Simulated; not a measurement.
# CaP2O6: one candidate of a structure search

The task: take a trial cell of CaP2O6 to zero force and stress.

Computed with an electronic-structure code (DFT PBE, scalar-relativistic, plane waves, PAW, unless a step's input says otherwise).

## 1. Starting point

Symmetry: Fm-3m, No. 225, cubic system. The conventional cell has a = 7.887 Å, b = 7.887 Å, c = 7.887 Å, α = 90.00°, β = 90.00°, γ = 90.00°. Around Ca (site symmetry m-3m) lie 12 O at 2.79 Å. Around P (site symmetry -43m) lie 6 O at 1.97 Å. Around O (site symmetry mmm) lie 2 P at 1.97 Å and 2 Ca at 2.79 Å and 8 O at 2.79 Å.

As a file:

```cif
data_structure
_symmetry_space_group_name_H-M 'Fm-3m'
_symmetry_Int_Tables_number 225
_cell_length_a 7.8875
_cell_length_b 7.8875
_cell_length_c 7.8875
_cell_angle_alpha 90.000
_cell_angle_beta 90.000
_cell_angle_gamma 90.000
_cell_volume 490.70
loop_
_atom_site_label
_atom_site_type_symbol
_atom_site_symmetry_multiplicity
_atom_site_Wyckoff_symbol
_atom_site_fract_x
_atom_site_fract_y
_atom_site_fract_z
_atom_site_occupancy
Ca1 Ca 4 b 0.50000 0.00000 0.00000 1
P1 P 8 c 0.25000 0.25000 0.75000 1
O1 O 24 d 0.25000 0.25000 0.00000 1
```

Recipe of the guess: species swapped into a database cell of NaW2O6 (Fm-3m, No. 225), with Ca on the Na sites and P on the W sites. Its size is a rough estimate.

## 2. A first look at the guess

input.yaml

```yaml
crystal:
  lattice:
    - [0.0, 3.94373206, 3.94373206]
    - [3.94373206, 0.0, 3.94373206]
    - [3.94373206, 3.94373206, 0.0]
  atoms:
    - { symbol: Ca, position: [0.5, 0.5, 0.5] }
    - { symbol: P, position: [0.75, 0.75, 0.75] }
    - { symbol: P, position: [0.25, 0.25, 0.25] }
    - { symbol: O, position: [0.0, 0.0, 0.5] }
    - { symbol: O, position: [0.5, 0.5, 0.0] }
    - { symbol: O, position: [0.0, 0.5, 0.0] }
    - { symbol: O, position: [0.5, 0.0, 0.0] }
    - { symbol: O, position: [0.5, 0.0, 0.5] }
    - { symbol: O, position: [0.0, 0.5, 0.5] }
basis:
  ecutwfc: 420
kpoints:
  mp_grid: { grid: [4, 4, 4] }
hamiltonian:
  xc: pbe
scf:
  occupations: { method: gaussian, width: 0.1 }
  lower_state_search: "off"
output:
  forces: true
  stress: true
  eigenvalues: true
```

Launch:

```console
$ dft run input.yaml --threads 1 --pin off --max-ram 2048MiB --backend cpu --events-out ev --progress --plain --runs-dir out
```

The program printed, cut to the lines that bear on the results:

```text
Warning: RAYON_NUM_THREADS=1 ignored (pool sized by the plan → 1); use --threads N
[...]
Pseudopotentials: kind: paw
Pseudopotential: Ca, paw, valence charge 10, recommended cutoff 420 eV (normal), Ca.paw
Pseudopotential: P, paw, valence charge 5, recommended cutoff 420 eV (normal), P.paw
Pseudopotential: O, paw, valence charge 6, recommended cutoff 420 eV (normal), O.paw
Functional definition: PBE
[...]
Crystal: 9 atoms, lattice volume = 122.674 Å³
Basis set: ecut = 420 eV, 2421 PW (Γ), exchange–correlation on 80×80×80 points (8 copies of the dense FFT grid, shifted against one another)
Bands: 37, of which v1, the nominal top of the filled ones, is band 28 counted from 1 (27 counted from 0)
Symmetry: 48 space group operations
Space group: Fm-3m (ITA 225), of the structure as read, at distance tolerance 5.0e-5 Å
k-points: 8 of 64
[...]
SCF iter   1: F=—  HF=-6727.881638 eV  |F-HF|=—  |Δ(HF+E_count)|=         —  Δρ=3.86e-3  dr2=1.20e-2  ethr=1.77e-3  ⟨swp⟩=11.0  Hψ=1783  notcnv=0  defer=5
[...]
SCF iter   6: F=-6727.883260 eV  HF=-6727.883260 eV  |F-HF|=1.99e-8  |Δ(HF+E_count)|=   6.59e-8  Δρ=7.89e-6  dr2=5.25e-8  ethr=1.79e-10  ⟨swp⟩=12.8  Hψ=1614  notcnv=0
[...]
SCF converged after 6 iterations
Free energy (F): -6727.883260 eV
[...]
E sigma→0 (E₀):  -6727.862504 eV
Entropy (-TS):   -0.041514 eV (-4.613 meV/atom)
Fermi energy:    4.162613 eV
[...]
--- Forces (eV/Å), atoms counted from 1 ---
  atom   1  Ca     0.00000000    -0.00000000     0.00000000
  atom   2  P     -0.00000000     0.00000000     0.00000000
  atom   3  P     -0.00000000     0.00000000    -0.00000000
  atom   4  O      0.00000000    -0.00000000    -0.00000000
  atom   5  O      0.00000000    -0.00000000    -0.00000000
  atom   6  O      0.00000000    -0.00000000     0.00000000
  atom   7  O      0.00000000    -0.00000000    -0.00000000
  atom   8  O      0.00000000    -0.00000000    -0.00000000
[...]
--- Stress (GPa, compression-positive) ---
      -29.690005      -0.000000       0.000000
       -0.000000     -29.690005       0.000000
        0.000000       0.000000     -29.690005
  P = ⅓ Tr σ = -29.6900 GPa (-296.900 kbar)
--- Band table (eV; the first three rows and the last of 8) ---
[...]
```

Run time: 2.5 s. Hardware: 1 thread of Arm Neoverse V1, shared host; peak memory 0.36 GiB.

From the probe: pressure -29.7 GPa, largest force 0.00 eV/Å, gap on this mesh none (metal). A guess like this is first relaxed loosely on the coarse mesh.

## 3. Coarse relaxation

Edit input.yaml of step 2 so:

```diff
@@ -28 +28,6 @@
   eigenvalues: true
+relax:
+  adjacent_minimum: "off"
+  f_tol: 0.04
+  max_steps: 70
+  cell: { stress_tol: 0.4 }
```

Launch:

```console
$ dft run input.yaml --threads 1 --pin off --max-ram 2048MiB --backend cpu --events-out ev --progress --plain --runs-dir out
```

The program printed:

```text
Warning: RAYON_NUM_THREADS=1 ignored (pool sized by the plan → 1); use --threads N
Engine: dft, aarch64-unknown-linux-gnu
[... 5 set-up lines as earlier in the session ...]
  parameter kappa = 0.804
  parameter beta = 0.06672455060314922
  exchange = pbe_x(kappa = kappa, mu = beta*pi^2/3)
  correlation = pbe_c(beta = beta)
Crystal: 9 atoms, lattice volume = 122.674 Å³
Basis set: ecut = 420 eV, 2421 PW (Γ), exchange–correlation on 80×80×80 points (8 copies of the dense FFT grid, shifted against one another)
Bands: 37, of which v1, the nominal top of the filled ones, is band 28 counted from 1 (27 counted from 0)
[... 2 set-up lines as earlier in the session ...]
k-points: 8 of 64
Non-local potential: Ca, projectors of the file, l = 0: 3, l = 1: 2, l = 2: 2
Non-local potential: P, projectors of the file, l = 0: 2, l = 1: 2, l = 2: 2
Non-local potential: O, projectors of the file, l = 0: 2, l = 1: 2, l = 2: 1
PAW form: soft (Blöchl's): semilocal exchange-correlation on the pseudo side does not see the compensation charge
PAW one-centre angular grid: Ca, 110 points (default); XC on 64 Gauss nodes
PAW one-centre angular grid: P, 110 points (default); XC on 64 Gauss nodes
PAW one-centre angular grid: O, 110 points (default); XC on 64 Gauss nodes
Initial density: superposition of atomic densities (neutral atoms: chi_scale 0, normalization atom), corrected by the library's trained network
Initial wavefunctions: pseudopotential atomic-orbital guess
Functional: x = pbe(κ = 0.804, μ = 0.2195149727645171), c = pbe(β = 0.06672455060314922)
SCF iter   1: F=—  HF=-6727.882438 eV  |F-HF|=—  |Δ(HF+E_count)|=         —  Δρ=3.85e-3  dr2=1.19e-2  ethr=1.77e-3  ⟨swp⟩=10.9  Hψ=1733  notcnv=0  defer=6
preconditioner: auto → LDOS  [metal: Δε(μ)=0.071 eV  Ē_g=13.168 eV  σ=0.100 eV  W_gap=0.38  n_scr=26 (ndim 8)  ℏωp=24.6 eV  f_vac=0.098  D(μ)=8.37/eV (n_scr^D=88)  β→1.0]
SCF iter   2: F=—  HF=-6727.883036 eV  |F-HF|=—  |Δ(HF+E_count)|=   5.98e-4  Δρ=1.03e-3  dr2=5.74e-4  ethr=2.12e-5  ⟨swp⟩=2.5  Hψ=586  notcnv=0  defer=6
SCF iter   3: F=—  HF=-6727.883284 eV  |F-HF|=—  |Δ(HF+E_count)|=   2.48e-4  Δρ=4.04e-4  dr2=1.64e-4  ethr=1.02e-6  ⟨swp⟩=2.9  Hψ=507  notcnv=0  defer=6
SCF iter   4: F=—  HF=-6727.883264 eV  |F-HF|=—  |Δ(HF+E_count)|=   1.99e-5  Δρ=1.60e-4  dr2=1.14e-5  ethr=2.92e-7  ⟨swp⟩=2.2  Hψ=489  notcnv=0  defer=6
SCF iter   5: F=—  HF=-6727.883260 eV  |F-HF|=—  |Δ(HF+E_count)|=   3.94e-6  Δρ=4.11e-5  dr2=8.28e-7  ethr=2.04e-8  ⟨swp⟩=2.0  Hψ=486  notcnv=0  defer=6
SCF iter   6: F=-6727.883260 eV  HF=-6727.883260 eV  |F-HF|=1.94e-8  |Δ(HF+E_count)|=   3.02e-8  Δρ=8.20e-6  dr2=4.84e-8  ethr=1.79e-10  ⟨swp⟩=12.9  Hψ=1574  notcnv=0
SCF 1 converged in 6 iterations: F = -6727.883260 eV  dr2 = 4.84e-8
relax step   1: F+E_penalty+E_count = -6727.88326031 eV  Δ(F+E_penalty+E_count) = +0.000e0 eV  max|allowed force component| = 1.478e-18 eV/Å  Δτ_max = 0.0000 Å  P = -29.690 GPa  Ω = 122.674 Å³  (6 SCF iters, dr2 threshold 1.00e-7 eV, accepted)
Crystal: 9 atoms, lattice volume = 105.593 Å³
Basis set: ecut = 420 eV, 2085 PW (Γ), exchange–correlation on 80×80×80 points (8 copies of the dense FFT grid, shifted against one another)
Initial density: handed on by an earlier stage of this run
Initial wavefunctions: those handed on with the density
iter 1 solved again at ethr=1.18e-3 eV; its pass at ethr=3.10e-3 eV (dr2=6.63e-1 eV) is discarded
SCF iter   1: F=—  HF=-6731.238637 eV  |F-HF|=—  |Δ(HF+E_count)|=         —  Δρ=2.37e-2  dr2=6.53e-1  ethr=1.18e-3  ⟨swp⟩=1.5  Hψ=1798  notcnv=0
preconditioner: auto → LDOS  [insulator: Δε(μ)=0.117 eV  Ē_g=14.350 eV  σ=0.100 eV  W_gap=0.58  n_scr=26 (ndim 8)  ℏωp=26.6 eV  f_vac=0.070  D(μ)=3.51/eV (n_scr^D=26)  ε∞_Penn≈4.4  β→1.0]
SCF iter   2: F=—  HF=-6731.056927 eV  |F-HF|=—  |Δ(HF+E_count)|=   1.82e-1  Δρ=8.45e-3  dr2=3.50e-2  ethr=1.17e-3  ⟨swp⟩=3.9  Hψ=751  notcnv=0  defer=5
SCF iter   3: F=—  HF=-6731.047374 eV  |F-HF|=—  |Δ(HF+E_count)|=   9.55e-3  Δρ=1.64e-3  dr2=2.87e-3  ethr=6.25e-5  ⟨swp⟩=2.4  Hψ=619  notcnv=0  defer=19
SCF iter   4: F=—  HF=-6731.046251 eV  |F-HF|=—  |Δ(HF+E_count)|=   1.12e-3  Δρ=5.80e-4  dr2=3.27e-4  ethr=5.13e-6  ⟨swp⟩=2.2  Hψ=550  notcnv=0  defer=19
SCF iter   5: F=—  HF=-6731.046157 eV  |F-HF|=—  |Δ(HF+E_count)|=   9.38e-5  Δρ=1.08e-4  dr2=7.37e-6  ethr=5.84e-7  ⟨swp⟩=2.9  Hψ=524  notcnv=0  defer=19
SCF iter   6: F=-6731.046159 eV  HF=-6731.046159 eV  |F-HF|=2.44e-7  |Δ(HF+E_count)|=   1.92e-6  Δρ=2.74e-5  dr2=4.22e-7  ethr=1.61e-9  ⟨swp⟩=13.0  Hψ=1724  notcnv=0
the search or the solves at the SCF's close seem to have found levels that the self-consistency loop had missed (the run counts 1). By its estimate they hold under 1e-12 electrons; where the run keeps them, the occupations were computed again with them
SCF 2 converged in 6 iterations: F = -6731.046159 eV  dr2 = 4.22e-7
relax step   2: F+E_penalty+E_count = -6731.04615924 eV  Δ(F+E_penalty+E_count) = -3.163e0 eV  max|allowed force component| = 2.634e-18 eV/Å  Δτ_max = 0.0000 Å  P = -26.458 GPa  Ω = 105.593 Å³  energy of the carried Pulay correction = +6.550e-2 eV  (6 SCF iters, dr2 threshold 9.00e-7 eV, accepted)
Crystal: 9 atoms, lattice volume = 90.177 Å³
Basis set: ecut = 420 eV, 1807 PW (Γ), exchange–correlation on 80×80×80 points (8 copies of the dense FFT grid, shifted against one another)
iter 1 solved again at ethr=1.62e-3 eV; its pass at ethr=3.10e-3 eV (dr2=9.09e-1 eV) is discarded
SCF iter   1: F=—  HF=-6733.424256 eV  |F-HF|=—  |Δ(HF+E_count)|=         —  Δρ=3.25e-2  dr2=8.92e-1  ethr=1.62e-3  ⟨swp⟩=1.1  Hψ=1681  notcnv=0
preconditioner: auto → Resta (q_TF=auto, 2.520 Å⁻¹)  ε∞=4.3  [insulator: Δε(μ)=0.306 eV  Ē_g=15.826 eV  σ=0.100 eV  W_gap=0.86  n_scr=26 (ndim 8)  ℏωp=28.7 eV  f_vac=0.055  D(μ)=0.80/eV (n_scr^D=0)  ε∞_Penn≈4.3]
SCF iter   2: F=—  HF=-6733.186957 eV  |F-HF|=—  |Δ(HF+E_count)|=   2.37e-1  Δρ=9.03e-3  dr2=7.35e-2  ethr=1.59e-3  ⟨swp⟩=3.4  Hψ=566  notcnv=0
preconditioner: auto → LDOS  [metal: Δε(μ)=0.026 eV  Ē_g=15.684 eV  σ=0.100 eV  W_gap=0.15  n_scr=26 (ndim 8)  ℏωp=28.7 eV  f_vac=0.057  D(μ)=3.28/eV (n_scr^D=26)  β→1.0]
SCF iter   3: F=—  HF=-6733.168026 eV  |F-HF|=—  |Δ(HF+E_count)|=   1.89e-2  Δρ=3.63e-3  dr2=9.85e-3  ethr=1.31e-4  ⟨swp⟩=2.9  Hψ=629  notcnv=0  defer=15
SCF iter   4: F=—  HF=-6733.166176 eV  |F-HF|=—  |Δ(HF+E_count)|=   1.85e-3  Δρ=7.45e-4  dr2=4.82e-4  ethr=1.76e-5  ⟨swp⟩=2.1  Hψ=564  notcnv=0  defer=15
SCF iter   5: F=—  HF=-6733.166110 eV  |F-HF|=—  |Δ(HF+E_count)|=   6.62e-5  Δρ=1.51e-4  dr2=1.96e-5  ethr=8.60e-7  ⟨swp⟩=2.1  Hψ=517  notcnv=0  defer=15
SCF iter   6: F=-6733.166113 eV  HF=-6733.166113 eV  |F-HF|=6.73e-8  |Δ(HF+E_count)|=   3.06e-6  Δρ=2.47e-5  dr2=3.46e-7  ethr=1.61e-9  ⟨swp⟩=10.4  Hψ=1903  notcnv=0
SCF 3 converged in 6 iterations: F = -6733.166113 eV  dr2 = 3.46e-7
relax step   3: F+E_penalty+E_count = -6733.16611307 eV  Δ(F+E_penalty+E_count) = -2.120e0 eV  max|allowed force component| = 1.883e-18 eV/Å  Δτ_max = 0.0000 Å  P = -14.506 GPa  Ω = 90.177 Å³  energy of the carried Pulay correction = +1.337e-1 eV  (6 SCF iters, dr2 threshold 9.00e-7 eV, accepted)
[... 12 lines left out ...]
relax step   4: F+E_penalty+E_count = -6733.43118423 eV  Δ(F+E_penalty+E_count) = -2.651e-1 eV  max|allowed force component| = 2.506e-18 eV/Å  Δτ_max = 0.0000 Å  P = +16.835 GPa  Ω = 76.673 Å³  energy of the carried Pulay correction = +2.021e-1 eV  (6 SCF iters, dr2 threshold 9.00e-7 eV, accepted)
[... 11 lines left out ...]
relax step   5: F+E_penalty+E_count = -6733.66476443 eV  Δ(F+E_penalty+E_count) = -2.336e-1 eV  max|allowed force component| = 1.263e-18 eV/Å  Δτ_max = 0.0000 Å  P = -1.363 GPa  Ω = 82.399 Å³  energy of the carried Pulay correction = +1.720e-1 eV  (6 SCF iters, dr2 threshold 9.00e-7 eV, accepted)
[... 9 lines left out ...]
relax step   6: F+E_penalty+E_count = -6733.66972763 eV  Δ(F+E_penalty+E_count) = -4.963e-3 eV  max|allowed force component| = 2.184e-18 eV/Å  Δτ_max = 0.0000 Å  P = +0.156 GPa  Ω = 81.843 Å³  energy of the carried Pulay correction = +1.748e-1 eV  (5 SCF iters, dr2 threshold 9.00e-7 eV, accepted)
[... 11 lines left out ...]
relax step   7: F+E_penalty+E_count = -6733.63470476 eV  Δ(F+E_penalty+E_count) = +3.502e-2 eV  max|allowed force component| = 2.421e-18 eV/Å  Δτ_max = 0.0000 Å  P = -0.694 GPa  Ω = 81.843 Å³  stress off target by 6.94e-1 GPa  SCF on the basis re-selected at this cell (its energy is not comparable with the rows above)  (6 SCF iters)
[... 9 lines left out ...]
relax step   8: F+E_penalty+E_count = -6733.63665609 eV  Δ(F+E_penalty+E_count) = -1.951e-3 eV  max|allowed force component| = 1.446e-18 eV/Å  Δτ_max = 0.0000 Å  P = +0.062 GPa  Ω = 81.584 Å³  energy of the carried Pulay correction = +1.439e-3 eV  (4 SCF iters, dr2 threshold 9.00e-7 eV, accepted)
iter 1 solved again at ethr=6.06e-8 eV; its pass at ethr=3.10e-3 eV (dr2=3.39e-5 eV) is discarded
SCF iter   1: F=—  HF=-6733.635194 eV  |F-HF|=—  |Δ(HF+E_count)|=         —  Δρ=4.83e-5  dr2=5.31e-7  ethr=6.06e-8  ⟨swp⟩=4.1  Hψ=2819  notcnv=0
preconditioner: auto → none  [insulator: Δε(μ)=0.917 eV  Ē_g=16.889 eV  σ=0.100 eV  W_gap=0.84  n_scr=14 (ndim 8)  ℏωp=30.2 eV  f_vac=0.062  D(μ)=0.78/eV (n_scr^D=0)  ε∞_Penn≈4.2]
SCF iter   2: F=—  HF=-6733.635186 eV  |F-HF|=—  |Δ(HF+E_count)|=   8.22e-6  Δρ=2.27e-5  dr2=1.24e-7  ethr=9.49e-10  ⟨swp⟩=2.1  Hψ=502  notcnv=0
SCF iter   3: F=—  HF=-6733.635186 eV  |F-HF|=—  |Δ(HF+E_count)|=   4.26e-8  Δρ=8.00e-6  dr2=2.96e-8  ethr=2.21e-10  ⟨swp⟩=2.0  Hψ=449  notcnv=0
SCF iter   4: F=-6733.635186 eV  HF=-6733.635186 eV  |F-HF|=2.55e-11  |Δ(HF+E_count)|=   9.20e-9  Δρ=8.13e-7  dr2=2.69e-10  ethr=1.03e-11  ⟨swp⟩=7.9  Hψ=1632  notcnv=0
SCF 9 converged in 4 iterations: F = -6733.635186 eV  dr2 = 2.69e-10
relax step   9: F+E_penalty+E_count = -6733.63518613 eV  Δ(F+E_penalty+E_count) = +1.470e-3 eV  max|allowed force component| = 2.345e-18 eV/Å  Δτ_max = 0.0000 Å  P = +0.031 GPa  Ω = 81.584 Å³  stress off target by 3.14e-2 GPa  SCF on the basis re-selected at this cell (its energy is not comparable with the rows above)  (4 SCF iters)
basis re-selected at this cell: Δ(F+E_penalty+E_count) = +1.470e-3 eV, ΔP = -0.031 GPa vs the last step (what re-selecting the basis moved, of the pressure what is left beyond the Pulay correction that the steps carried, after the strain that the cell walked since its last selection, with what the two solves' SCF thresholds leave and, on support functions, any second-order correction that the steps lacked; it is no measure of the basis error at this ecutwfc). This SCF's stress stands 3.14e-2 GPa from its target on what of the cell is left free (relax.cell.stress_tol is 4.00e-1 GPa) and its largest allowed force component is 2.35e-18 eV/Å (relax.f_tol is 4.00e-2 eV/Å): within both
SCF converged after 4 iterations
Free energy (F): -6733.635186 eV
Harris-Foulkes:  -6733.635186 eV  (|F-HF|=2.55e-11)
Internal energy: -6733.631293 eV  (E = F + TS)
E sigma→0 (E₀):  -6733.633240 eV
Entropy (-TS):   -0.003893 eV (-0.433 meV/atom)
Fermi energy:    9.926918 eV
--- Per-component energies (eV) ---
  E_band       = -53.516459
  E_kinetic    = 1511.346200
  E_local      = -2655.344735  (includes V_loc(G=0)·N_el)
  E_nonlocal   = 407.659584
  E_hartree    = 925.572420
  E_xc         = -711.450429
  E_vxc        = -870.156398  (∫ρ·V_xc dr)
  E_paw        = -2948.537727  (= ΣΔE_a)
  E_vpaw       = -298.180450  (= ΣTr[D̂ρ^β])
  E_aug_tail   = 0.014824  (compensation charges beyond the density's cutoff)
  E_ewald      = -3262.891430
  E_smearing   = -0.003893  (= −TS)
  E_closure    = -0.000000  (closes the sum)
  Σ components = -6733.635186   (vs F -6733.635186, Δ=0.00e0)
--- Forces (eV/Å), atoms counted from 1 ---
  atom   1  Ca     0.00000000     0.00000000    -0.00000000
  atom   2  P     -0.00000000     0.00000000     0.00000000
  atom   3  P      0.00000000    -0.00000000    -0.00000000
  atom   4  O      0.00000000     0.00000000     0.00000000
  atom   5  O      0.00000000     0.00000000    -0.00000000
  atom   6  O      0.00000000    -0.00000000     0.00000000
  atom   7  O      0.00000000     0.00000000    -0.00000000
  atom   8  O      0.00000000    -0.00000000    -0.00000000
  atom   9  O      0.00000000    -0.00000000    -0.00000000
  max |Σ_I F_I| component: 2.31e-18 eV/Å
--- Stress (GPa, compression-positive) ---
        0.031379      -0.000000      -0.000000
        0.000000       0.031379      -0.000000
       -0.000000      -0.000000       0.031379
  P = ⅓ Tr σ = 0.0314 GPa (0.314 kbar)
--- Band table (eV; the first three rows and the last of 8) ---
  k-point 0: bands = ["-28.5467", "-13.0112", "-9.7828", "-9.7828", "-9.7828", "-9.5640", "-9.5640", "-9.5640", "-7.9153", "-7.9153", "-5.9270", "-0.0165", "-0.0165", "-0.0165", "4.2840", "4.2840", "4.2840", "5.3626", "5.3626", "7.9644", "7.9644", "7.9644", "8.3015", "8.3015", "8.3015", "9.1995", "9.8552", "9.8552", "9.8552", "15.4839", "15.4839", "15.4839", "16.4436", "16.4436", "16.9818", "16.9818", "16.9818"]
  k-point 1: bands = ["-28.5443", "-12.8014", "-10.7922", "-10.0342", "-10.0342", "-9.2203", "-9.1948", "-9.1948", "-8.1133", "-8.1133", "-4.7152", "-0.8617", "0.7264", "0.7264", "4.3359", "4.3810", "4.3810", "4.7588", "4.7588", "6.8633", "7.1403", "7.1403", "8.1667", "8.2861", "8.2861", "9.3261", "9.3261", "9.5915", "10.7725", "15.1115", "16.4603", "16.4603", "16.9557", "17.1063", "17.1063", "17.9343", "17.9343"]
  k-point 2: bands = ["-28.5419", "-12.2954", "-11.7897", "-10.1520", "-10.1520", "-9.0086", "-8.8890", "-8.8890", "-8.3735", "-8.3735", "-2.6882", "-2.6345", "2.5284", "2.5284", "2.5321", "2.5321", "4.7328", "5.5081", "5.5086", "5.5086", "5.8946", "5.8946", "8.3313", "8.3313", "8.4924", "8.9013", "8.9013", "9.2054", "13.0808", "13.1487", "16.7544", "16.7544", "17.4691", "18.2852", "18.2852", "20.1118", "20.4050"]
  k-point 7: bands = ["-28.5403", "-11.9759", "-11.9759", "-10.6656", "-9.7021", "-9.2856", "-9.2856", "-8.6562", "-8.3745", "-8.3745", "-1.3690", "-1.3690", "0.4741", "0.6036", "3.4912", "3.4912", "4.2594", "4.6427", "6.4434", "6.4434", "6.6190", "6.6362", "6.6596", "7.6796", "7.6796", "7.7517", "8.5315", "9.1966", "14.9124", "14.9124", "17.4387", "17.5639", "17.8944", "17.8944", "18.0084", "18.3648", "18.6878"]
--- Relaxed structure (7 steps of the walk, 7 accepted, 2 SCFs on fresh bases) ---
  F+E_penalty+E_count = -6733.63518613 eV   max|allowed force component| = 2.345e-18 eV/Å   (the final SCF, on the basis selected at the relaxed cell)
  cell:  # Å, volume = 81.5837 Å³
    - [2.9298390507985847e-34, 3.442372324697588, 3.442372324697588]
    - [3.442372324697588, 8.152595120749326e-34, 3.442372324697588]
    - [3.442372324697588, 3.442372324697588, -2.101840963569431e-33]
  atoms:
    - { symbol: Ca, position: [0.5, 0.5, 0.5] }
    - { symbol: P, position: [0.75, 0.75, 0.75] }
    - { symbol: P, position: [0.25, 0.25, 0.25] }
    - { symbol: O, position: [-7.082850523486129e-34, -7.082850523486129e-34, 0.5] }
    - { symbol: O, position: [0.5, 0.5, 0.0] }
    - { symbol: O, position: [0.0, 0.5, 0.0] }
    - { symbol: O, position: [0.5, 0.0, 0.0] }
    - { symbol: O, position: [0.5, 0.0, 0.5] }
    - { symbol: O, position: [0.0, 0.5, 0.5] }
```

It took 24 s on 1 thread of Arm Neoverse V1, shared host; peak memory 0.38 GiB.

Step by step:

```csv
step,energy from step 1 (eV/cell),largest force component (eV/Å),pressure (GPa),volume (Å³)
1,0.0000,0.0000,-29.69,122.67
2,-3.1629,0.0000,-26.46,105.59
3,-5.2829,0.0000,-14.51,90.18
4,-5.5479,0.0000,16.83,76.67
5,-5.7815,0.0000,-1.36,82.40
6,-5.7865,0.0000,0.16,81.84
7,-5.7514,0.0000,-0.69,81.84
8,-5.7534,0.0000,0.06,81.58
9,-5.7519,0.0000,0.03,81.58
```

Step 1 is the start. Steps 7, 9 each repeat the geometry before them on a plane-wave basis chosen anew, so the energy can jump there without any move.

Lengths and angles in the start's conventional setting:

|  | before | after | change |
| --- | --- | --- | --- |
| a (Å) | 7.887 | 6.885 | -12.7 % |
| b (Å) | 7.887 | 6.885 | -12.7 % |
| c (Å) | 7.887 | 6.885 | -12.7 % |
| volume (Å³/atom) | 13.63 | 9.06 | -33.5 % |
| shortest distance (Å) | 1.972 | 1.721 | -12.7 % |
| space group (0.01 Å) | Fm-3m | Fm-3m | same |

The run keeps the 48 symmetry operations of the start, so it could not have lowered the symmetry.

[end of part 1 of 2]
